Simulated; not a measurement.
# Po²⁰⁺ in [Kr] 4d10 4f14 5s1 5p2 5f1: an all-electron calculation

One table from this session's results is given with a row withheld; the runs are named, their logs left out.

The numbers are computed with a radial shooting solver on a logarithmic mesh, Libxc functionals (scalar-relativistic Kohn-Sham, XLYP, spin-unpolarised, spherical densities, finite nucleus), except any that are marked as measured or tabulated.

## The system

* element: polonium (Z = 84)
* charge: +20
* electrons: 64
* configuration: [Kr] 4d10 4f14 5s1 5p2 5f1
* nuclear rms radius: 5.5628 fm

Outer shells as boxes (Hund's rule):

Po²⁰⁺
```
[Kr] core
4d [↑↓][↑↓][↑↓][↑↓][↑↓]
4f [↑↓][↑↓][↑↓][↑↓][↑↓][↑↓][↑↓]
5s [↑ ]
5p [↑ ][↑ ][  ]
5f [↑ ][  ][  ][  ][  ][  ][  ]
```

Set-up of the first run:

Settings of this run:

```text
Z 84
configuration [Kr] 4d10 4f14 5s1 5p2 5f1
relativity scalar-relativistic
functional xlyp
spin unpolarised
nucleus finite rms 5.5628 fm
c 137.035999084
```

Steps of the session up to this table: Self-consistent calculation.

One of the session's tables, all rows but one given; the rest of the session is left out.

Sizes of the orbitals, from the radial functions (bohr):

| level | <r> | outermost maximum (interpolated) | 90 % within | nodes |
| --- | --- | --- | --- | --- |
| 1s | 0.01554 | 0.00948 | 0.0285 | 0 |
| 2s | 0.06537 | 0.0552 | 0.102 | 1 |
| 2p | 0.05965 | 0.0462 | 0.0974 | 0 |
| 3s | 0.1686 | 0.156 | 0.247 | 2 |
| 3p | 0.1709 | 0.156 | 0.256 | 1 |
| 3d | 0.1549 | 0.127 | 0.240 | 0 |
| 4s | ? | ? | ? | ? |
| 4p | 0.3927 | 0.368 | 0.567 | 2 |
| 4d | 0.4090 | 0.373 | 0.606 | 1 |
| 4f | 0.4135 | 0.331 | 0.644 | 0 |
| 5s | 0.7460 | 0.722 | 1.04 | 4 |
| 5p | 0.8103 | 0.785 | 1.14 | 3 |
| 5f | 1.017 | 0.976 | 1.47 | 1 |

Estimate the missing values for 4s.

**Answer.** <r>: 0.3685; outermost maximum (interpolated): 0.349; 90 % within: 0.527; nodes: 3. In the column «<r>» it lies between 3p (0.1709) and 4p (0.3927).

To keep in mind: This is not the tabulated ground configuration, so its levels and sizes aren't those of the ground state, and no measured value stands beside it.

Cost: the run behind this took 0.16 s (wall time) on one thread (processor not recorded).
